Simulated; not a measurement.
# B3O5: a trial structure relaxed, part 2 of 3

Where does this trial cell of B3O5 go when cell and atoms are let free?

DFT PBE, scalar-relativistic, plane waves, PAW.

## 4. Coarse relaxation

Input file input.yaml:

```yaml
crystal:
  lattice:
    - [3.22289475, 0.0, 0.0]
    - [0.0, 3.22289475, 0.0]
    - [0.0, 0.0, 6.88864185]
  atoms:
    - { symbol: B, position: [0.0, 0.0, 0.5] }
    - { symbol: B, position: [0.5, 0.5, 0.0] }
    - { symbol: B, position: [0.5, 0.5, 0.5] }
    - { symbol: O, position: [0.0, 0.5, 0.25048798], spin: 1.0 }
    - { symbol: O, position: [0.0, 0.5, 0.74951202], spin: 1.0 }
    - { symbol: O, position: [0.5, 0.0, 0.25048798], spin: 1.0 }
    - { symbol: O, position: [0.5, 0.0, 0.74951202], spin: 1.0 }
    - { symbol: O, position: [0.0, 0.0, 0.0], spin: 1.0 }
basis:
  ecutwfc: 420
kpoints:
  mp_grid: { grid: [6, 6, 4] }
hamiltonian:
  xc: pbe
scf:
  occupations: { method: gaussian, width: 0.1 }
  lower_state_search: "off"
output:
  forces: true
  stress: true
  eigenvalues: true
  populations: true
magnetization:
  spin_polarized: true
relax:
  adjacent_minimum: "off"
  f_tol: 0.04
  max_steps: 70
  cell: { stress_tol: 0.4 }
```

On the command line:

```sh
> dft run input.yaml --threads 1 --pin off --max-ram 2048MiB --backend cpu --events-out ev --progress --plain --runs-dir out
```

Log:

```text
Warning: RAYON_NUM_THREADS=1 ignored (pool sized by the plan → 1); use --threads N
Engine: dft, aarch64-unknown-linux-gnu
Pseudopotentials: kind: paw
Pseudopotential: B, paw, valence charge 3, recommended cutoff 420 eV (normal), B.paw
Pseudopotential: O, paw, valence charge 6, recommended cutoff 420 eV (normal), O.paw
Functional definition: PBE
  parameter kappa = 0.804
  parameter beta = 0.06672455060314922
  exchange = pbe_x(kappa = kappa, mu = beta*pi^2/3)
  correlation = pbe_c(beta = beta)
Crystal: 8 atoms, lattice volume = 71.553 Å³
Basis set: ecut = 420 eV, 1415 PW (Γ), exchange–correlation on 48×48×96 points (8 copies of the dense FFT grid, shifted against one another)
Bands: 30, of which v1, the nominal top of the filled ones, is band 20 counted from 1 (19 counted from 0)
Symmetry: 16 space group operations
Space group: P4/mmm (ITA 123), of the structure as read, at distance tolerance 4.2e-5 Å
Magnetic group: BNS 123.339 (UNI 999), of the structure as read, at distance tolerance 4.2e-5 Å
k-points: 30 of 144
Non-local potential: B, projectors of the file, l = 0: 2, l = 1: 2, l = 2: 1
Non-local potential: O, projectors of the file, l = 0: 2, l = 1: 2, l = 2: 1
PAW form: soft (Blöchl's): semilocal exchange-correlation on the pseudo side does not see the compensation charge
PAW one-centre angular grid: B, 110 points (default); XC on 64 Gauss nodes
PAW one-centre angular grid: O, 110 points (default); XC on 64 Gauss nodes
Starting moments: Σ|m| = 5 μB on 5 of 8 sites
Initial wavefunctions: pseudopotential atomic-orbital guess
Functional: x = pbe(κ = 0.804, μ = 0.2195149727645171), c = pbe(β = 0.06672455060314922)
SCF iter   1: F=—  HF=-3278.321489 eV  |F-HF|=—  |Δ(HF+E_count)|=         —  Δρ=5.21e-2 (↑4.48e-2 ↓5.21e-2)  dr2=2.86e1  dr2_m=1.55e-1  M=4.541 μB ∫|m|=4.773 μB  β_m=0.30  ethr=3.10e-3  ⟨swp⟩=6.3  Hψ=7115  notcnv=0
preconditioner: auto → Kerker (q_TF=auto, 2.466 Å⁻¹)  [metal: Δε(μ)=0.014 eV  Ē_g=10.066 eV  σ=0.100 eV  W_gap=0.08  n_scr=16 (ndim 8)  ℏωp=27.4 eV  f_vac=0.000  D(μ)=6.60/eV (n_scr^D=76)]
spin=Collinear: Kerker preconditioning applied to the charge; magnetization (m = ρ↑ − ρ↓) channel mixes plain (no charge-response kernel on spin).
SCF iter   2: F=—  HF=-3277.136954 eV  |F-HF|=—  |Δ(HF+E_count)|=    1.18e0  Δρ=3.89e-2 (↑3.28e-2 ↓3.89e-2)  dr2=6.53e0  dr2_m=1.39e-1  M=4.345 μB ∫|m|=4.648 μB  β_m=0.30  ethr=3.10e-3  ⟨swp⟩=2.0  Hψ=3356  notcnv=0  defer=218
SCF iter   3: F=—  HF=-3276.614718 eV  |F-HF|=—  |Δ(HF+E_count)|=   5.22e-1  Δρ=2.51e-2 (↑2.51e-2 ↓2.42e-2)  dr2=4.69e0  dr2_m=1.82e-1  M=4.777 μB ∫|m|=5.074 μB  β_m=1.00  ethr=3.10e-3  ⟨swp⟩=2.0  Hψ=2945  notcnv=0  defer=227
SCF iter   4: F=—  HF=-3276.245537 eV  |F-HF|=—  |Δ(HF+E_count)|=   3.69e-1  Δρ=1.07e-2 (↑1.07e-2 ↓8.39e-3)  dr2=4.00e-1  dr2_m=2.76e-2  M=4.878 μB ∫|m|=5.220 μB  β_m=0.30  ethr=3.10e-3  ⟨swp⟩=2.3  Hψ=2856  notcnv=0  defer=227
SCF iter   5: F=—  HF=-3276.251396 eV  |F-HF|=—  |Δ(HF+E_count)|=   5.86e-3  Δρ=8.04e-3 (↑7.62e-3 ↓8.04e-3)  dr2=7.66e-2  dr2_m=2.60e-2  M=4.861 μB ∫|m|=5.215 μB  β_m=0.30  ethr=1.02e-3  ⟨swp⟩=1.1  Hψ=1804  notcnv=0  defer=228
SCF iter   6: F=—  HF=-3276.259425 eV  |F-HF|=—  |Δ(HF+E_count)|=   8.03e-3  Δρ=7.72e-3 (↑5.29e-3 ↓7.72e-3)  dr2=1.65e-2  dr2_m=2.53e-2  M=4.869 μB ∫|m|=5.227 μB  β_m=0.30  ethr=1.96e-4  ⟨swp⟩=2.0  Hψ=2796  notcnv=0  defer=228
SCF iter   7: F=—  HF=-3276.270876 eV  |F-HF|=—  |Δ(HF+E_count)|=   1.15e-2  Δρ=5.59e-3 (↑5.32e-3 ↓5.59e-3)  dr2=1.65e-3  dr2_m=1.91e-2  M=4.911 μB ∫|m|=5.274 μB  β_m=0.30  ethr=4.24e-5  ⟨swp⟩=2.0  Hψ=2095  notcnv=0  defer=227
SCF iter   8: F=—  HF=-3276.279979 eV  |F-HF|=—  |Δ(HF+E_count)|=   9.10e-3  Δρ=5.24e-3 (↑5.24e-3 ↓4.29e-3)  dr2=4.36e-3  dr2_m=1.46e-2  M=4.956 μB ∫|m|=5.321 μB  β_m=0.30  ethr=4.23e-6  ⟨swp⟩=2.0  Hψ=2585  notcnv=0  defer=227
SCF iter   9: F=—  HF=-3276.285529 eV  |F-HF|=—  |Δ(HF+E_count)|=   5.55e-3  Δρ=4.27e-3 (↑4.17e-3 ↓4.27e-3)  dr2=1.07e-4  dr2_m=1.17e-2  M=4.971 μB ∫|m|=5.340 μB  β_m=0.30  ethr=4.23e-6  ⟨swp⟩=2.3  Hψ=2320  notcnv=0  defer=225
SCF iter  10: F=—  HF=-3276.289522 eV  |F-HF|=—  |Δ(HF+E_count)|=   3.99e-3  Δρ=3.86e-3 (↑3.62e-3 ↓3.86e-3)  dr2=2.42e-4  dr2_m=9.14e-3  M=4.993 μB ∫|m|=5.365 μB  β_m=0.30  ethr=2.74e-7  ⟨swp⟩=2.0  Hψ=2780  notcnv=0  defer=225
SCF iter  11: F=—  HF=-3276.292300 eV  |F-HF|=—  |Δ(HF+E_count)|=   2.78e-3  Δρ=3.39e-3 (↑3.18e-3 ↓3.39e-3)  dr2=2.08e-4  dr2_m=7.06e-3  M=5.014 μB ∫|m|=5.388 μB  β_m=0.30  ethr=2.74e-7  ⟨swp⟩=2.0  Hψ=2774  notcnv=0  defer=229
SCF iter  12: F=—  HF=-3276.294220 eV  |F-HF|=—  |Δ(HF+E_count)|=   1.92e-3  Δρ=2.95e-3 (↑2.75e-3 ↓2.95e-3)  dr2=9.77e-5  dr2_m=5.33e-3  M=5.030 μB ∫|m|=5.407 μB  β_m=0.30  ethr=2.74e-7  ⟨swp⟩=2.0  Hψ=2764  notcnv=0  defer=229
SCF iter  13: F=—  HF=-3276.295718 eV  |F-HF|=—  |Δ(HF+E_count)|=   1.50e-3  Δρ=2.86e-3 (↑2.27e-3 ↓2.86e-3)  dr2=9.53e-4  dr2_m=4.23e-3  M=5.043 μB ∫|m|=5.422 μB  β_m=0.30  ethr=2.50e-7  ⟨swp⟩=2.0  Hψ=2822  notcnv=0  defer=234
Mixer restart at iter 13: flushing history
spin-set hold released at iteration 13 (site moments contracting): the magnetisation degrees of freedom join the quasi-Newton model from the next iteration; the mixer history was flushed
SCF iter  14: F=—  HF=-3276.296667 eV  |F-HF|=—  |Δ(HF+E_count)|=   9.49e-4  Δρ=2.23e-3 (↑2.23e-3 ↓2.15e-3)  dr2=1.71e-4  dr2_m=3.09e-3  M=5.058 μB ∫|m|=5.439 μB  β_m=0.65  ethr=2.50e-7  ⟨swp⟩=2.0  Hψ=2788  notcnv=0  defer=234
SCF iter  15: F=—  HF=-3276.299160 eV  |F-HF|=—  |Δ(HF+E_count)|=   2.49e-3  Δρ=2.54e-3 (↑7.46e-4 ↓2.54e-3)  dr2=6.68e-3  dr2_m=1.18e-3  M=5.085 μB ∫|m|=5.472 μB  β_m=0.51  ethr=2.50e-7  ⟨swp⟩=2.2  Hψ=2830  notcnv=0  defer=234
SCF iter  16: F=—  HF=-3276.299187 eV  |F-HF|=—  |Δ(HF+E_count)|=   2.66e-5  Δρ=3.57e-4 (↑3.57e-4 ↓3.33e-4)  dr2=6.95e-5  dr2_m=6.63e-5  M=5.120 μB ∫|m|=5.511 μB  β_m=0.83  ethr=2.50e-7  ⟨swp⟩=2.2  Hψ=2854  notcnv=0  defer=234
SCF iter  17: F=—  HF=-3276.299240 eV  |F-HF|=—  |Δ(HF+E_count)|=   5.35e-5  Δρ=1.56e-4 (↑1.35e-4 ↓1.56e-4)  dr2=2.94e-5  dr2_m=8.55e-6  M=5.125 μB ∫|m|=5.516 μB  β_m=0.92  ethr=1.78e-7  ⟨swp⟩=2.1  Hψ=2673  notcnv=0  defer=234
SCF iter  18: F=—  HF=-3276.299250 eV  |F-HF|=—  |Δ(HF+E_count)|=   9.74e-6  Δρ=1.51e-4 (↑7.56e-5 ↓1.51e-4)  dr2=3.54e-5  dr2_m=1.66e-6  M=5.127 μB ∫|m|=5.519 μB  β_m=0.77  ethr=7.53e-8  ⟨swp⟩=2.0  Hψ=2539  notcnv=0  defer=234
SCF iter  19: F=—  HF=-3276.299246 eV  |F-HF|=—  |Δ(HF+E_count)|=   4.09e-6  Δρ=2.95e-5 (↑2.31e-5 ↓2.95e-5)  dr2=6.46e-7  dr2_m=2.46e-7  M=5.127 μB ∫|m|=5.519 μB  β_m=0.89  ethr=7.53e-8  ⟨swp⟩=2.4  Hψ=2408  notcnv=0  defer=234
iter 20 did not close the SCF: its close was put off for a magnetic moment that had not settled (scf_convergence_deferred on its scf_iter line)
SCF iter  20: F=-3276.299246 eV  HF=-3276.299246 eV  |F-HF|=1.01e-8  |Δ(HF+E_count)|=   1.90e-7  Δρ=7.97e-6 (↑5.57e-6 ↓7.97e-6)  dr2=3.58e-8  dr2_m=2.41e-8  M=5.128 μB ∫|m|=5.520 μB  β_m=0.94  ethr=2.56e-10  ⟨swp⟩=7.3  Hψ=7879  notcnv=0
iter 21 did not close the SCF: its close was put off until two iterations running show no level that it waits for move by more than its bar (scf_convergence_deferred on its scf_iter line)
SCF iter  21: F=-3276.299246 eV  HF=-3276.299246 eV  |F-HF|=6.81e-9  |Δ(HF+E_count)|=   1.85e-8  Δρ=3.01e-6 (↑1.48e-6 ↓3.01e-6)  dr2=8.78e-9  dr2_m=2.01e-9  M=5.128 μB ∫|m|=5.520 μB  β_m=0.97  ethr=9.17e-11  ⟨swp⟩=1.6  Hψ=4701  notcnv=0
SCF iter  22: F=-3276.299246 eV  HF=-3276.299246 eV  |F-HF|=1.15e-10  |Δ(HF+E_count)|=  9.01e-10  Δρ=4.01e-7 (↑4.01e-7 ↓3.65e-7)  dr2=2.39e-10  dr2_m=6.69e-11  M=5.128 μB ∫|m|=5.520 μB  ethr=2.25e-11  ⟨swp⟩=1.1  Hψ=4385  notcnv=0
SCF 1 converged in 22 iterations: F = -3276.299246 eV  dr2 = 2.39e-10
relax step   1: F+E_penalty+E_count = -3276.29924596 eV  Δ(F+E_penalty+E_count) = +0.000e0 eV  max|allowed force component| = 8.865e-1 eV/Å  Δτ_max = 0.0000 Å  P = -12.820 GPa  Ω = 71.553 Å³  (22 SCF iters, dr2 threshold 1.00e-7 eV, accepted)
[... from here on, the SCF cycles and remarks between the steps are left out ...]
relax step   2: F+E_penalty+E_count = -3277.60317251 eV  Δ(F+E_penalty+E_count) = -1.304e0 eV  max|allowed force component| = 2.727e0 eV/Å  Δτ_max = 0.0998 Å  P = -11.226 GPa  Ω = 65.509 Å³  energy of the carried Pulay correction = +3.679e-2 eV  (12 SCF iters, dr2 threshold 8.00e-7 eV, accepted)
relax step   3: F+E_penalty+E_count = -3280.93328173 eV  Δ(F+E_penalty+E_count) = -3.330e0 eV  max|allowed force component| = 4.486e0 eV/Å  Δτ_max = 0.1776 Å  P = -10.773 GPa  Ω = 61.081 Å³  energy of the carried Pulay correction = +6.587e-2 eV  (12 SCF iters, dr2 threshold 8.00e-7 eV, accepted)
relax step   4: F+E_penalty+E_count = -3283.57981578 eV  Δ(F+E_penalty+E_count) = -2.647e0 eV  max|allowed force component| = 1.597e0 eV/Å  Δτ_max = 0.1954 Å  P = -0.756 GPa  Ω = 58.105 Å³  energy of the carried Pulay correction = +8.655e-2 eV  (12 SCF iters, dr2 threshold 8.00e-7 eV, accepted)
relax step   5: F+E_penalty+E_count = -3284.31101628 eV  Δ(F+E_penalty+E_count) = -7.312e-1 eV  max|allowed force component| = 2.885e-1 eV/Å  Δτ_max = 0.1390 Å  P = +5.889 GPa  Ω = 59.464 Å³  energy of the carried Pulay correction = +7.700e-2 eV  (15 SCF iters, dr2 threshold 8.00e-7 eV, accepted)
relax step   6: F+E_penalty+E_count = -3284.66860678 eV  Δ(F+E_penalty+E_count) = -3.576e-1 eV  max|allowed force component| = 1.163e-1 eV/Å  Δτ_max = 0.0295 Å  P = +0.578 GPa  Ω = 62.147 Å³  energy of the carried Pulay correction = +5.870e-2 eV  (17 SCF iters, dr2 threshold 8.00e-7 eV, accepted)
relax step   7: F+E_penalty+E_count = -3284.96474749 eV  Δ(F+E_penalty+E_count) = -2.961e-1 eV  max|allowed force component| = 1.068e-1 eV/Å  Δτ_max = 0.0451 Å  P = +4.098 GPa  Ω = 63.052 Å³  energy of the carried Pulay correction = +5.269e-2 eV  (13 SCF iters, dr2 threshold 8.00e-7 eV, accepted)
relax step   8: F+E_penalty+E_count = -3285.11282413 eV  Δ(F+E_penalty+E_count) = -1.481e-1 eV  max|allowed force component| = 4.318e-2 eV/Å  Δτ_max = 0.0463 Å  P = +3.501 GPa  Ω = 65.527 Å³  energy of the carried Pulay correction = +3.667e-2 eV  (13 SCF iters, dr2 threshold 8.00e-7 eV, accepted)
relax step   9: F+E_penalty+E_count = -3285.13770729 eV  Δ(F+E_penalty+E_count) = -2.488e-2 eV  max|allowed force component| = 8.766e-3 eV/Å  Δτ_max = 0.0414 Å  P = -0.910 GPa  Ω = 69.145 Å³  energy of the carried Pulay correction = +1.427e-2 eV  (17 SCF iters, dr2 threshold 8.00e-7 eV, accepted)
relax step  10: F+E_penalty+E_count = -3285.14261587 eV  Δ(F+E_penalty+E_count) = -4.909e-3 eV  max|allowed force component| = 4.363e-3 eV/Å  Δτ_max = 0.0044 Å  P = +0.019 GPa  Ω = 68.581 Å³  energy of the carried Pulay correction = +1.769e-2 eV  (14 SCF iters, dr2 threshold 8.00e-7 eV, accepted)
relax step  11: F+E_penalty+E_count = -3285.20106251 eV  Δ(F+E_penalty+E_count) = -5.845e-2 eV  max|allowed force component| = 1.662e-3 eV/Å  Δτ_max = 0.0000 Å  P = +0.855 GPa  Ω = 68.581 Å³  stress off target by 3.48e0 GPa  SCF on the basis re-selected at this cell (its energy is not comparable with the rows above)  (7 SCF iters)
relax step  12: F+E_penalty+E_count = -3285.21751020 eV  Δ(F+E_penalty+E_count) = -1.645e-2 eV  max|allowed force component| = 4.112e-2 eV/Å  Δτ_max = 0.0223 Å  P = +0.688 GPa  Ω = 70.042 Å³  energy of the carried Pulay correction = -9.113e-3 eV  (12 SCF iters, dr2 threshold 8.00e-7 eV, accepted)
relax step  13: F+E_penalty+E_count = -3285.21631443 eV  Δ(F+E_penalty+E_count) = +1.196e-3 eV  max|allowed force component| = 7.763e-2 eV/Å  Δτ_max = 0.0142 Å  P = -0.292 GPa  Ω = 71.456 Å³  energy of the carried Pulay correction = -1.768e-2 eV  (12 SCF iters, dr2 threshold 8.00e-7 eV, accepted)
relax step  14: F+E_penalty+E_count = -3285.21608026 eV  Δ(F+E_penalty+E_count) = +2.342e-4 eV  max|allowed force component| = 8.682e-4 eV/Å  Δτ_max = 0.0044 Å  P = -0.021 GPa  Ω = 71.583 Å³  energy of the carried Pulay correction = -1.844e-2 eV  (11 SCF iters, dr2 threshold 8.00e-7 eV, accepted)
relax step  15: F+E_penalty+E_count = -3285.24686416 eV  Δ(F+E_penalty+E_count) = -3.078e-2 eV  max|allowed force component| = 3.201e-3 eV/Å  Δτ_max = 0.0000 Å  P = +0.622 GPa  Ω = 71.583 Å³  stress off target by 1.35e0 GPa  SCF on the basis re-selected at this cell (its energy is not comparable with the rows above)  (7 SCF iters)
relax step  16: F+E_penalty+E_count = -3285.24212502 eV  Δ(F+E_penalty+E_count) = +4.739e-3 eV  max|allowed force component| = 4.845e-3 eV/Å  Δτ_max = 0.0273 Å  P = +0.155 GPa  Ω = 73.847 Å³  energy of the carried Pulay correction = -1.483e-2 eV  (13 SCF iters, dr2 threshold 8.00e-7 eV, accepted)
relax step  17: F+E_penalty+E_count = -3285.26115064 eV  Δ(F+E_penalty+E_count) = -1.903e-2 eV  max|allowed force component| = 3.251e-3 eV/Å  Δτ_max = 0.0000 Å  P = +0.314 GPa  Ω = 73.847 Å³  stress off target by 6.83e-1 GPa  SCF on the basis re-selected at this cell (its energy is not comparable with the rows above)  (7 SCF iters)
relax step  18: F+E_penalty+E_count = -3285.25493184 eV  Δ(F+E_penalty+E_count) = +6.219e-3 eV  max|allowed force component| = 2.520e-2 eV/Å  Δτ_max = 0.0156 Å  P = -0.235 GPa  Ω = 75.386 Å³  energy of the carried Pulay correction = -9.306e-3 eV  (13 SCF iters, dr2 threshold 8.00e-7 eV, accepted)
relax step  19: F+E_penalty+E_count = -3285.26529524 eV  Δ(F+E_penalty+E_count) = -1.036e-2 eV  max|allowed force component| = 2.625e-2 eV/Å  Δτ_max = 0.0000 Å  P = -0.175 GPa  Ω = 75.386 Å³  stress off target by 3.18e-1 GPa  SCF on the basis re-selected at this cell (its energy is not comparable with the rows above)  (7 SCF iters)
basis re-selected at this cell: Δ(F+E_penalty+E_count) = -1.036e-2 eV, ΔP = +0.060 GPa vs the last step (what re-selecting the basis moved, of the pressure what is left beyond the Pulay correction that the steps carried, after the strain that the cell walked since its last selection, with what the two solves' SCF thresholds leave and, on support functions, any second-order correction that the steps lacked; it is no measure of the basis error at this ecutwfc). This SCF's stress stands 3.18e-1 GPa from its target on what of the cell is left free (relax.cell.stress_tol is 4.00e-1 GPa) and its largest allowed force component is 2.63e-2 eV/Å (relax.f_tol is 4.00e-2 eV/Å): within both
SCF converged after 7 iterations
Magnetization: -0.0001 μB (19.5000 up, 19.5000 down)
Absolute magnetization: 0.0001 μB (∫|ρ↑−ρ↓|, with the PAW one-centre terms)
Spin contamination: 0.0000 ħ² per cell (⟨S²⟩ above its minimum at these occupations)
Per-site moments (μB) at R_I (Å): [(1.7516627304539728e-6, 0.7558079831862804), (7.791438220891897e-7, 0.87678585776441), (1.7483528821154502e-6, 0.7558079831862804), (-1.578377955272796e-5, 0.755807983186281), (-1.578377955269188e-5, 0.7558079831862804), (-1.5783779552612073e-5, 0.755807983186281), (-1.578377955261668e-5, 0.7558079831862804), (3.2219616616841802e-6, 0.87678585776441)]
Free energy (F): -3285.265295 eV
Harris-Foulkes:  -3285.265295 eV  (|F-HF|=1.63e-9)
Internal energy: -3285.243093 eV  (E = F + TS)
E sigma→0 (E₀):  -3285.254194 eV
Entropy (-TS):   -0.022203 eV (-2.775 meV/atom)
Fermi energy:    4.929511 eV
--- Per-component energies (eV) ---
  E_band       = -126.440743
  E_kinetic    = 990.557226
  E_local      = -3280.378202  (includes V_loc(G=0)·N_el)
  E_nonlocal   = 276.007131
  E_hartree    = 1319.682583
  E_xc         = -455.477096
  E_vxc        = -572.677825  (∫ρ·V_xc dr)
  E_paw        = -1019.458904  (= ΣΔE_a)
  E_vpaw       = -179.322982  (= ΣTr[D̂ρ^β])
  E_aug_tail   = 0.011473  (compensation charges beyond the density's cutoff)
  E_ewald      = -1116.187303
  E_smearing   = -0.022203  (= −TS)
  E_closure    = 0.000000  (closes the sum)
  Σ components = -3285.265295   (vs F -3285.265295, Δ=0.00e0)
--- Forces (eV/Å), atoms counted from 1 ---
  atom   1  B     -0.00000000    -0.00000000     0.00000000
  atom   2  B      0.00000000     0.00000000     0.00000000
  atom   3  B      0.00000000     0.00000000     0.00000000
  atom   4  O      0.00000000     0.00000000     0.02625448
  atom   5  O      0.00000000     0.00000000    -0.02625448
  atom   6  O      0.00000000     0.00000000     0.02625448
  atom   7  O      0.00000000     0.00000000    -0.02625448
  atom   8  O     -0.00000000    -0.00000000     0.00000000
  max |Σ_I F_I| component: 1.87e-30 eV/Å
--- Stress (GPa, compression-positive) ---
       -0.317618       0.000000       0.000000
        0.000000      -0.317618       0.000000
        0.000000       0.000000       0.110673
  P = ⅓ Tr σ = -0.1749 GPa (-1.749 kbar)
--- Band table (eV; the first three rows and the last of 60) ---
  k-point 0 ↑: bands = ["-18.8278", "-15.7593", "-12.9174", "-12.2116", "-10.3025", "-4.2528", "-4.2528", "-3.6869", "-0.2870", "-0.2870", "1.0718", "1.7631", "1.8252", "1.9163", "1.9163", "2.5815", "3.3802", "3.3802", "5.1488", "5.1488", "5.1805", "6.3341", "7.9567", "8.4966", "9.8484", "10.1832", "10.1832", "11.4308", "11.4308", "12.5302"]
[... 3 lines left out ...]
--- Relaxed structure (15 steps of the walk, 15 accepted, 4 SCFs on fresh bases) ---
  F+E_penalty+E_count = -3285.26529524 eV   max|allowed force component| = 2.625e-2 eV/Å   (the final SCF, on the basis selected at the relaxed cell)
  cell:  # Å, volume = 75.3858 Å³
    - [3.005969579023893, 1.308235844974835e-34, 0.0]
    - [1.308235844974835e-34, 3.005969579023893, 0.0]
    - [0.0, 0.0, 8.342964859222842]
  atoms:
    - { symbol: B, position: [-1.4832210474927593e-34, 4.279041294738861e-35, 0.49999999999999994] }
    - { symbol: B, position: [0.5, 0.5, -8.813830502624875e-19] }
    - { symbol: B, position: [0.5, 0.5, 0.49999999999999994] }
    - { symbol: O, position: [1.0333527288977365e-33, 0.5, 0.37438999041453574] }
    - { symbol: O, position: [1.5482382569370273e-33, 0.5, 0.6256100095854638] }
    - { symbol: O, position: [0.5, -2.8400987686560315e-34, 0.37438999041453574] }
    - { symbol: O, position: [0.5, 7.920530238369341e-35, 0.6256100095854638] }
    - { symbol: O, position: [1.2455613724457218e-34, 1.1865476593969027e-34, -8.813830502624875e-19] }
--- Löwdin populations: 8 sites ---
  site symbol       q [e]    m [muB]
     0      B      2.3572     0.0000
     1      B      2.5063     0.0000
     2      B      2.3585     0.0000
     3      O      6.2935    -0.0000
     4      O      6.2935    -0.0000
     5      O      6.2935    -0.0000
     6      O      6.2935    -0.0000
     7      O      6.3505     0.0000
  spilling = 0.006494 (of n_electrons = 39.000000)
```

Wall time 6.3 min (1 thread of Arm Neoverse N1, shared host); peak memory 0.4 GiB.

Step by step:

| step | energy from step 1 (eV/cell) | largest force component (eV/Å) | pressure (GPa) | volume (Å³) |
| --- | --- | --- | --- | --- |
| 1 | 0.0000 | 0.8865 | -12.82 | 71.55 |
| 2 | -1.3039 | 2.7272 | -11.23 | 65.51 |
| 3 | -4.6340 | 4.4855 | -10.77 | 61.08 |
| 4 | -7.2806 | 1.5972 | -0.76 | 58.11 |
| 5 | -8.0118 | 0.2885 | 5.89 | 59.46 |
| 6 | -8.3694 | 0.1163 | 0.58 | 62.15 |
| 7 | -8.6655 | 0.1068 | 4.10 | 63.05 |
| 8 | -8.8136 | 0.0432 | 3.50 | 65.53 |
| 9 | -8.8385 | 0.0088 | -0.91 | 69.15 |
| 10 | -8.8434 | 0.0044 | 0.02 | 68.58 |
| 11 | -8.9018 | 0.0017 | 0.86 | 68.58 |
| 12 | -8.9183 | 0.0411 | 0.69 | 70.04 |
| 13 | -8.9171 | 0.0776 | -0.29 | 71.46 |
| 14 | -8.9168 | 0.0009 | -0.02 | 71.58 |
| 15 | -8.9476 | 0.0032 | 0.62 | 71.58 |
| 16 | -8.9429 | 0.0048 | 0.15 | 73.85 |
| 17 | -8.9619 | 0.0033 | 0.31 | 73.85 |
| 18 | -8.9557 | 0.0252 | -0.23 | 75.39 |
| 19 | -8.9660 | 0.0263 | -0.17 | 75.39 |

Step 1 is the start. Steps 11, 15, 17, 19 each repeat the geometry before them on a plane-wave basis chosen anew, so the energy can jump there without any move. The walk judges its steps with a correction for the finite basis (Pulay term) that this column leaves out, so accepted steps can climb here and lower ones be refused.

|  | before | after | change |
| --- | --- | --- | --- |
| a (Å) | 3.223 | 3.006 | -6.7 % |
| b (Å) | 3.223 | 3.006 | -6.7 % |
| c (Å) | 6.889 | 8.343 | +21.1 % |
| volume (Å³/atom) | 8.94 | 9.42 | +5.4 % |
| shortest distance (Å) | 2.279 | 1.832 | -19.6 % |
| space group (0.01 Å) | P4/mmm | P4/mmm | same |

Forces and stress were held to the start's 16 operations: a distortion of lower symmetry was not tested.

By site:

```csv
atom,Löwdin electrons
B1,2.36
B2,2.51
B3,2.36
O4,6.29
O5,6.29
O6,6.29
O7,6.29
O8,6.35
```

The Löwdin counts miss 0.25 of the 39 electrons, which the atomic orbitals do not span, so they are no charges.

(Part 2 of 3 ends here.)
